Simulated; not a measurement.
# ClFH₄OSi₂: a short trajectory

What does ClFH₄OSi₂ do in its first 20 fs with a Nosé-Hoover thermostat, with the temperature set to 700 K?

Method: BLYP/def2-SVP with D3(BJ) with three-body dispersion; program: unnamed code, Gaussian basis.

## 1. The relaxed structure

The geometry comes from an earlier relaxation with PBE0-D4 in a triple-zeta def2 set; it is a stationary point, not always the lowest conformer.

SMILES `O[Si](F)([SiH3])Cl`, 9 atoms, charge 0, spin multiplicity 1.

Atoms are counted from 1 here; the program's logs count them from 0.

Bond lengths: O1–Si2 1.624 Å, O1–H6 0.960 Å, Si2–F3 1.594 Å, Si2–Si4 2.329 Å, Si2–Cl5 2.053 Å, Si4–H7 1.484 Å, Si4–H8 1.485 Å, Si4–H9 1.485 Å. Angles: Si2–O1–H6 119.7°, O1–Si2–F3 110.0°, O1–Si2–Si4 109.3°, O1–Si2–Cl5 110.0°, F3–Si2–Si4 110.8°, F3–Si2–Cl5 105.1°, Si4–Si2–Cl5 111.5°, Si2–Si4–H7 108.7°, Si2–Si4–H8 108.6°, Si2–Si4–H9 109.8°, H7–Si4–H8 109.8°, H7–Si4–H9 110.0°, H8–Si4–H9 109.8°.

Geometry (Å):

```
O    -0.5034    1.8516   -0.1950
Si    0.3406    0.5180   -0.5783
F     1.9022    0.8362   -0.5563
Si   -0.1787   -1.1806    0.9283
Cl   -0.0657   -0.0396   -2.5120
H    -0.5434    2.5832   -0.8149
H    -1.6230   -1.5011    0.8065
H     0.6329   -2.3776    0.5924
H     0.1271   -0.7365    2.3122
```

## 2. Dynamics

in.yaml reads:

```yaml
crystal:
  periodic: [false, false, false]
  atoms:
    - {symbol: O, position_ang: [-0.503401, 1.851621, -0.195024]}
    - {symbol: Si, position_ang: [0.340569, 0.517999, -0.578330]}
    - {symbol: F, position_ang: [1.902216, 0.836235, -0.556258]}
    - {symbol: Si, position_ang: [-0.178706, -1.180553, 0.928347]}
    - {symbol: Cl, position_ang: [-0.065660, -0.039600, -2.511986]}
    - {symbol: H, position_ang: [-0.543352, 2.583156, -0.814900]}
    - {symbol: H, position_ang: [-1.623025, -1.501080, 0.806451]}
    - {symbol: H, position_ang: [0.632897, -2.377617, 0.592380]}
    - {symbol: H, position_ang: [0.127061, -0.736464, 2.312220]}
basis:
  gaussian: {orbitals: def2-SVP}
hamiltonian: {xc: {name: BLYP}, dispersion: d3bjatm}
md: {timestep: 1 fs, n_steps: 20, ensemble: nvt_nose_hoover, temperature: 700, initial_velocities: maxwell_boltzmann, seed: 868}
```

The run is started by

```console
$ dft run in.yaml --threads 4 --pin off --events-out ev --progress --plain --max-ram 10444MiB
```

What it wrote:

```text
Functional definition: BLYP
  name "BLYP"
  cite "Becke, Phys. Rev. A 38, 3098 (1988) doi:10.1103/PhysRevA.38.3098"
  cite "Lee, Yang & Parr, Phys. Rev. B 37, 785 (1988) doi:10.1103/PhysRevB.37.785"
  parameter beta = 0.0042
  parameter a = 0.04918
  parameter b = 0.132
  parameter c = 0.2533
  parameter d = 0.349
  exchange = b88_x(beta = beta)
  correlation = lyp_c(a = a, b = b, c = c, d = d)
1110 factors; their error is unknown
mean field evaluation 1: about -33089.8754 eV, gradient 6.5e1 eV
mean field evaluation 2: about -33058.1134 eV, gradient 1.4e2 eV
mean field evaluation 4: about -33097.0114 eV, gradient 1.1e1 eV
mean field evaluation 8: about -33097.2112 eV, gradient 2.0e-1 eV
mean field evaluation 16: about -33097.1235 eV, gradient 7.7e-5 eV
mean field -33097.12351525 eV, -1216.2968551494 hartree, gradient 1.9e-5 eV, S^2 0.000000; 0 other end points of the search recorded, 0 dependent functions left out
the calculation of the forces begins
reference -33097.12385679 eV, -1216.2968677007 hartree; 33, 33 occupied and 69, 69 virtual orbitals, 1110 factors
md step     0: t =     0.00 fs  T =   700.0 K  F+E_penalty+E_count = -33097.62296629 eV  E_kin = 0.633374 eV  conserved = -33096.98959229 eV  (28 SCF iters)
these checks for a lower state are left out or cut short: starts, cluster_reference, orbital_swaps, neighbouring_geometries, increment
1110 factors; their error is unknown
mean field -33097.06909795 eV, -1216.2948553505 hartree, gradient 2.4e-5 eV, S^2 0.000000; 0 other end points of the search recorded, 0 dependent functions left out
the calculation of the forces begins
reference -33097.06943772 eV, -1216.2948678368 hartree; 33, 33 occupied and 69, 69 virtual orbitals, 1110 factors
md step     1: t =     1.00 fs  T =   648.4 K  F+E_penalty+E_count = -33097.56941125 eV  E_kin = 0.586697 eV  conserved = -33096.98271569 eV  (28 SCF iters, 3 dispersion substeps)
these checks for a lower state are left out or cut short: starts, cluster_reference, orbital_swaps, neighbouring_geometries, increment
1110 factors; their error is unknown
mean field evaluation 32: about -33097.0474 eV, gradient 9.1e-6 eV
mean field -33097.04741669 eV, -1216.2940585788 hartree, gradient 9.1e-6 eV, S^2 0.000000; 0 other end points of the search recorded, 0 dependent functions left out
the calculation of the forces begins
reference -33097.04775635 eV, -1216.2940710611 hartree; 33, 33 occupied and 69, 69 virtual orbitals, 1110 factors
md step     2: t =     2.00 fs  T =   626.9 K  F+E_penalty+E_count = -33097.54817138 eV  E_kin = 0.567240 eV  conserved = -33096.98094125 eV  (29 SCF iters, 3 dispersion substeps)
these checks for a lower state are left out or cut short: starts, cluster_reference, orbital_swaps, neighbouring_geometries, increment
1110 factors; their error is unknown
mean field -33097.08175451 eV, -1216.2953204705 hartree, gradient 2.5e-5 eV, S^2 0.000000; 0 other end points of the search recorded, 0 dependent functions left out
the calculation of the forces begins
reference -33097.08209571 eV, -1216.2953330095 hartree; 33, 33 occupied and 69, 69 virtual orbitals, 1110 factors
md step     3: t =     3.00 fs  T =   657.2 K  F+E_penalty+E_count = -33097.58247222 eV  E_kin = 0.594637 eV  conserved = -33096.98786500 eV  (29 SCF iters, 3 dispersion substeps)
these checks for a lower state are left out or cut short: starts, cluster_reference, orbital_swaps, neighbouring_geometries, increment
1110 factors; their error is unknown
mean field -33097.08054649 eV, -1216.2952760764 hartree, gradient 2.7e-5 eV, S^2 0.000000; 0 other end points of the search recorded, 0 dependent functions left out
the calculation of the forces begins
reference -33097.08089027 eV, -1216.2952887103 hartree; 33, 33 occupied and 69, 69 virtual orbitals, 1110 factors
md step     4: t =     4.00 fs  T =   655.4 K  F+E_penalty+E_count = -33097.58092186 eV  E_kin = 0.593055 eV  conserved = -33096.98792577 eV  (29 SCF iters, 3 dispersion substeps)
these checks for a lower state are left out or cut short: starts, cluster_reference, orbital_swaps, neighbouring_geometries, increment
1110 factors; their error is unknown
mean field -33097.03352268 eV, -1216.2935479835 hartree, gradient 7.5e-6 eV, S^2 0.000000; 0 other end points of the search recorded, 0 dependent functions left out
the calculation of the forces begins
reference -33097.03386877 eV, -1216.2935607018 hartree; 33, 33 occupied and 69, 69 virtual orbitals, 1110 factors
md step     5: t =     5.00 fs  T =   607.5 K  F+E_penalty+E_count = -33097.53349815 eV  E_kin = 0.549710 eV  conserved = -33096.98388225 eV  (30 SCF iters, 3 dispersion substeps)
these checks for a lower state are left out or cut short: starts, cluster_reference, orbital_swaps, neighbouring_geometries, increment
1110 factors; their error is unknown
mean field -33096.99711360 eV, -1216.2922099745 hartree, gradient 7.5e-6 eV, S^2 0.000000; 0 other end points of the search recorded, 0 dependent functions left out
the calculation of the forces begins
reference -33096.99746064 eV, -1216.2922227277 hartree; 33, 33 occupied and 69, 69 virtual orbitals, 1110 factors
md step     6: t =     6.00 fs  T =   569.1 K  F+E_penalty+E_count = -33097.49680523 eV  E_kin = 0.514972 eV  conserved = -33096.98197419 eV  (29 SCF iters, 3 dispersion substeps)
these checks for a lower state are left out or cut short: starts, cluster_reference, orbital_swaps, neighbouring_geometries, increment
1110 factors; their error is unknown
mean field evaluation 64: about -33097.0007 eV, gradient 2.2e-5 eV
mean field -33097.00071507 eV, -1216.2923423261 hartree, gradient 7.6e-6 eV, S^2 0.000000; 0 other end points of the search recorded, 0 dependent functions left out
the calculation of the forces begins
reference -33097.00106141 eV, -1216.2923550538 hartree; 33, 33 occupied and 69, 69 virtual orbitals, 1110 factors
md step     7: t =     7.00 fs  T =   571.2 K  F+E_penalty+E_count = -33097.50032753 eV  E_kin = 0.516829 eV  conserved = -33096.98370350 eV  (29 SCF iters, 3 dispersion substeps)
these checks for a lower state are left out or cut short: starts, cluster_reference, orbital_swaps, neighbouring_geometries, increment
1110 factors; their error is unknown
mean field -33097.01726294 eV, -1216.2929504490 hartree, gradient 8.2e-6 eV, S^2 0.000000; 0 other end points of the search recorded, 0 dependent functions left out
the calculation of the forces begins
reference -33097.01760723 eV, -1216.2929631013 hartree; 33, 33 occupied and 69, 69 virtual orbitals, 1110 factors
md step     8: t =     8.00 fs  T =   585.3 K  F+E_penalty+E_count = -33097.51704077 eV  E_kin = 0.529606 eV  conserved = -33096.98772420 eV  (30 SCF iters, 3 dispersion substeps)
these checks for a lower state are left out or cut short: starts, cluster_reference, orbital_swaps, neighbouring_geometries, increment
1110 factors; their error is unknown
mean field -33096.98979750 eV, -1216.2919411126 hartree, gradient 8.8e-6 eV, S^2 0.000000; 0 other end points of the search recorded, 0 dependent functions left out
the calculation of the forces begins
reference -33096.99013936 eV, -1216.2919536759 hartree; 33, 33 occupied and 69, 69 virtual orbitals, 1110 factors
md step     9: t =     9.00 fs  T =   555.1 K  F+E_penalty+E_count = -33097.48991023 eV  E_kin = 0.502226 eV  conserved = -33096.98807470 eV  (30 SCF iters, 3 dispersion substeps)
these checks for a lower state are left out or cut short: starts, cluster_reference, orbital_swaps, neighbouring_geometries, increment
1110 factors; their error is unknown
mean field -33096.92262581 eV, -1216.2894725987 hartree, gradient 9.0e-6 eV, S^2 0.000000; 0 other end points of the search recorded, 0 dependent functions left out
the calculation of the forces begins
reference -33096.92296618 eV, -1216.2894851070 hartree; 33, 33 occupied and 69, 69 virtual orbitals, 1110 factors
md step    10: t =    10.00 fs  T =   488.9 K  F+E_penalty+E_count = -33097.42303327 eV  E_kin = 0.442404 eV  conserved = -33096.98113165 eV  (30 SCF iters, 3 dispersion substeps)
these checks for a lower state are left out or cut short: starts, cluster_reference, orbital_swaps, neighbouring_geometries, increment
1110 factors; their error is unknown
mean field -33096.90959034 eV, -1216.2889935539 hartree, gradient 8.9e-6 eV, S^2 0.000000; 0 other end points of the search recorded, 0 dependent functions left out
the calculation of the forces begins
reference -33096.90993067 eV, -1216.2890060607 hartree; 33, 33 occupied and 69, 69 virtual orbitals, 1110 factors
md step    11: t =    11.00 fs  T =   474.3 K  F+E_penalty+E_count = -33097.41005402 eV  E_kin = 0.429171 eV  conserved = -33096.98151453 eV  (29 SCF iters, 3 dispersion substeps)
these checks for a lower state are left out or cut short: starts, cluster_reference, orbital_swaps, neighbouring_geometries, increment
1110 factors; their error is unknown
mean field evaluation 96: about -33097.0215 eV, gradient 2.1e0 eV
mean field -33096.94585578 eV, -1216.2903262844 hartree, gradient 9.2e-6 eV, S^2 0.000000; 0 other end points of the search recorded, 0 dependent functions left out
the calculation of the forces begins
reference -33096.94619754 eV, -1216.2903388437 hartree; 33, 33 occupied and 69, 69 virtual orbitals, 1110 factors
md step    12: t =    12.00 fs  T =   506.9 K  F+E_penalty+E_count = -33097.44613639 eV  E_kin = 0.458617 eV  conserved = -33096.98831156 eV  (30 SCF iters, 3 dispersion substeps)
these checks for a lower state are left out or cut short: starts, cluster_reference, orbital_swaps, neighbouring_geometries, increment
1110 factors; their error is unknown
mean field -33096.93827351 eV, -1216.2900476408 hartree, gradient 9.5e-6 eV, S^2 0.000000; 0 other end points of the search recorded, 0 dependent functions left out
the calculation of the forces begins
reference -33096.93861759 eV, -1216.2900602858 hartree; 33, 33 occupied and 69, 69 virtual orbitals, 1110 factors
md step    13: t =    13.00 fs  T =   499.3 K  F+E_penalty+E_count = -33097.43831607 eV  E_kin = 0.451756 eV  conserved = -33096.98754167 eV  (30 SCF iters, 3 dispersion substeps)
these checks for a lower state are left out or cut short: starts, cluster_reference, orbital_swaps, neighbouring_geometries, increment
1110 factors; their error is unknown
mean field -33096.88810047 eV, -1216.2882038159 hartree, gradient 9.6e-6 eV, S^2 0.000000; 0 other end points of the search recorded, 0 dependent functions left out
the calculation of the forces begins
reference -33096.88844647 eV, -1216.2882165311 hartree; 33, 33 occupied and 69, 69 virtual orbitals, 1110 factors
md step    14: t =    14.00 fs  T =   448.4 K  F+E_penalty+E_count = -33097.38802900 eV  E_kin = 0.405720 eV  conserved = -33096.98349512 eV  (29 SCF iters, 3 dispersion substeps)
these checks for a lower state are left out or cut short: starts, cluster_reference, orbital_swaps, neighbouring_geometries, increment
1110 factors; their error is unknown
mean field -33096.85283043 eV, -1216.2869076657 hartree, gradient 9.6e-6 eV, S^2 0.000000; 0 other end points of the search recorded, 0 dependent functions left out
the calculation of the forces begins
reference -33096.85317694 eV, -1216.2869203996 hartree; 33, 33 occupied and 69, 69 virtual orbitals, 1110 factors
md step    15: t =    15.00 fs  T =   411.6 K  F+E_penalty+E_count = -33097.35281490 eV  E_kin = 0.372386 eV  conserved = -33096.98182760 eV  (30 SCF iters, 3 dispersion substeps)
these checks for a lower state are left out or cut short: starts, cluster_reference, orbital_swaps, neighbouring_geometries, increment
1110 factors; their error is unknown
mean field evaluation 128: about -33096.8584 eV, gradient 2.4e-4 eV
mean field -33096.85844783 eV, -1216.2871141015 hartree, gradient 1.0e-5 eV, S^2 0.000000; 0 other end points of the search recorded, 0 dependent functions left out
the calculation of the forces begins
reference -33096.85879329 eV, -1216.2871267968 hartree; 33, 33 occupied and 69, 69 virtual orbitals, 1110 factors
md step    16: t =    16.00 fs  T =   416.2 K  F+E_penalty+E_count = -33097.35861205 eV  E_kin = 0.376545 eV  conserved = -33096.98370227 eV  (31 SCF iters, 3 dispersion substeps)
these checks for a lower state are left out or cut short: starts, cluster_reference, orbital_swaps, neighbouring_geometries, increment
1110 factors; their error is unknown
mean field -33096.87603759 eV, -1216.2877605130 hartree, gradient 1.1e-5 eV, S^2 0.000000; 0 other end points of the search recorded, 0 dependent functions left out
the calculation of the forces begins
reference -33096.87638079 eV, -1216.2877731257 hartree; 33, 33 occupied and 69, 69 virtual orbitals, 1110 factors
md step    17: t =    17.00 fs  T =   431.9 K  F+E_penalty+E_count = -33097.37644213 eV  E_kin = 0.390771 eV  conserved = -33096.98757952 eV  (30 SCF iters, 3 dispersion substeps)
these checks for a lower state are left out or cut short: starts, cluster_reference, orbital_swaps, neighbouring_geometries, increment
1110 factors; their error is unknown
mean field -33096.85156441 eV, -1216.2868611405 hartree, gradient 1.1e-5 eV, S^2 0.000000; 0 other end points of the search recorded, 0 dependent functions left out
the calculation of the forces begins
reference -33096.85190516 eV, -1216.2868736627 hartree; 33, 33 occupied and 69, 69 virtual orbitals, 1110 factors
md step    18: t =    18.00 fs  T =   405.4 K  F+E_penalty+E_count = -33097.35214566 eV  E_kin = 0.366842 eV  conserved = -33096.98751256 eV  (29 SCF iters, 3 dispersion substeps)
these checks for a lower state are left out or cut short: starts, cluster_reference, orbital_swaps, neighbouring_geometries, increment
1110 factors; their error is unknown
mean field -33096.79527817 eV, -1216.2847926592 hartree, gradient 1.1e-5 eV, S^2 0.000000; 0 other end points of the search recorded, 0 dependent functions left out
the calculation of the forces begins
reference -33096.79561744 eV, -1216.2848051272 hartree; 33, 33 occupied and 69, 69 virtual orbitals, 1110 factors
1110 factors; their error is unknown
mean field evaluation 160: about -33096.8836 eV, gradient 3.6e-1 eV
mean field -33096.79527817 eV, -1216.2847926592 hartree, gradient 1.1e-5 eV, S^2 0.000000; 1 other end points of the search recorded, 0 dependent functions left out
the calculation of the forces begins
reference -33096.79561744 eV, -1216.2848051272 hartree; 33, 33 occupied and 69, 69 virtual orbitals, 1110 factors
md step    19: t =    19.00 fs  T =   350.8 K  F+E_penalty+E_count = -33097.29578119 eV  E_kin = 0.317405 eV  conserved = -33096.98088496 eV  (29 SCF iters, 3 dispersion substeps)
these checks for a lower state are left out or cut short: starts, cluster_reference, orbital_swaps, neighbouring_geometries, increment
1110 factors; their error is unknown
mean field -33096.79621576 eV, -1216.2848271148 hartree, gradient 1.1e-5 eV, S^2 0.000000; 0 other end points of the search recorded, 0 dependent functions left out
the calculation of the forces begins
reference -33096.79655511 eV, -1216.2848395859 hartree; 33, 33 occupied and 69, 69 virtual orbitals, 1110 factors
1110 factors; their error is unknown
mean field evaluation 192: about -33096.7962 eV, gradient 4.0e-4 eV
mean field -33096.79621576 eV, -1216.2848271148 hartree, gradient 1.1e-5 eV, S^2 0.000000; 1 other end points of the search recorded, 0 dependent functions left out
the calculation of the forces begins
reference -33096.79655511 eV, -1216.2848395859 hartree; 33, 33 occupied and 69, 69 virtual orbitals, 1110 factors
md step    20: t =    20.00 fs  T =   350.2 K  F+E_penalty+E_count = -33097.29625295 eV  E_kin = 0.316896 eV  conserved = -33096.98217606 eV  (29 SCF iters, 3 dispersion substeps)
Total energy: -33097.29659231 eV, -1216.3032156139 hartree
Atom 0 at    -0.650030     1.783432    -0.043945 Å, force     1.834297    -1.783533     1.176437 eV/Å
Atom 1 at     0.358729     0.497954    -0.536945 Å, force     0.898006     0.917041    -1.793685 eV/Å
Atom 2 at     2.041196     0.738547    -0.581179 Å, force    -1.747987     0.179397     0.236617 eV/Å
Atom 3 at    -0.185866    -1.077581     0.935712 Å, force     0.044308    -1.236443     0.612915 eV/Å
Atom 4 at    -0.068049    -0.026259    -2.611133 Å, force     0.101226     0.380661     1.102865 eV/Å
Atom 5 at    -1.016656     2.251114    -0.764451 Å, force    -0.950173     1.436501    -1.810409 eV/Å
Atom 6 at    -1.591118    -1.534858     0.752063 Å, force    -0.110115    -0.056831    -0.130839 eV/Å
Atom 7 at     0.782791    -2.227658     0.883196 Å, force    -0.144546     0.032090     0.041680 eV/Å
Atom 8 at    -0.096005    -0.376818     2.225708 Å, force     0.074985     0.131117     0.564419 eV/Å
Dipole moment:    -0.302306     0.063542     0.106425 e Å
```

Wall time 14 s (4 threads of Intel Xeon Platinum 8488C, shared host).

## 3. Frames and traces

Step by step, with energies from the first frame:

```tsv
time (fs)	T (K)	potential (meV)	conserved (meV)	Si2–Cl5 (Å)
0.0	700	0.0	0.00	2.053
1.0	648	53.6	6.88	2.064
2.0	627	74.8	8.65	2.076
3.0	657	40.5	1.73	2.087
4.0	655	42.0	1.67	2.098
5.0	608	89.5	5.71	2.108
6.0	569	126.2	7.62	2.118
7.0	571	122.6	5.89	2.128
8.0	585	105.9	1.87	2.137
9.0	555	133.1	1.52	2.145
10.0	489	199.9	8.46	2.152
11.0	474	212.9	8.08	2.159
12.0	507	176.8	1.28	2.165
13.0	499	184.7	2.05	2.170
14.0	448	234.9	6.10	2.174
15.0	412	270.2	7.76	2.178
16.0	416	264.4	5.89	2.180
17.0	432	246.5	2.01	2.182
18.0	405	270.8	2.08	2.182
19.0	351	327.2	8.71	2.182
20.0	350	326.7	7.42	2.182
```

Positions (Å) and forces (eV/Å) at 20.0 fs:

```xyz
9

O    -0.650    1.783   -0.044    1.834   -1.784    1.176
Si    0.359    0.498   -0.537    0.898    0.917   -1.794
F     2.041    0.739   -0.581   -1.748    0.179    0.237
Si   -0.186   -1.078    0.936    0.044   -1.236    0.613
Cl   -0.068   -0.026   -2.611    0.101    0.381    1.103
H    -1.017    2.251   -0.764   -0.950    1.437   -1.810
H    -1.591   -1.535    0.752   -0.110   -0.057   -0.131
H     0.783   -2.228    0.883   -0.145    0.032    0.042
H    -0.096   -0.377    2.226    0.075    0.131    0.564
```

## 4. Outcome

```
                              quantity                          value
                                length             20 steps of 1.0 fs
     temperature, first and last frame                     700, 350 K
              temperature, second half  mean 435 K, from 350 to 507 K
                swing of the potential                        327 meV
largest change of the conserved energy                       8.71 meV
                      range of Si2–Cl5               2.053 to 2.182 Å
```

From 700 K at the start the temperature swings between 350 and 700 K: with 9 atoms it has no steady value yet; starting near a minimum, about half of the kinetic energy flows into the potential. The conserved energy moves by 8.71 meV, 2.7 % of the potential's swing, so the step is short enough for this stretch. Si2–Cl5 swings most, by 0.13 Å; no bond breaks. A run of 20 fs gives no averages.
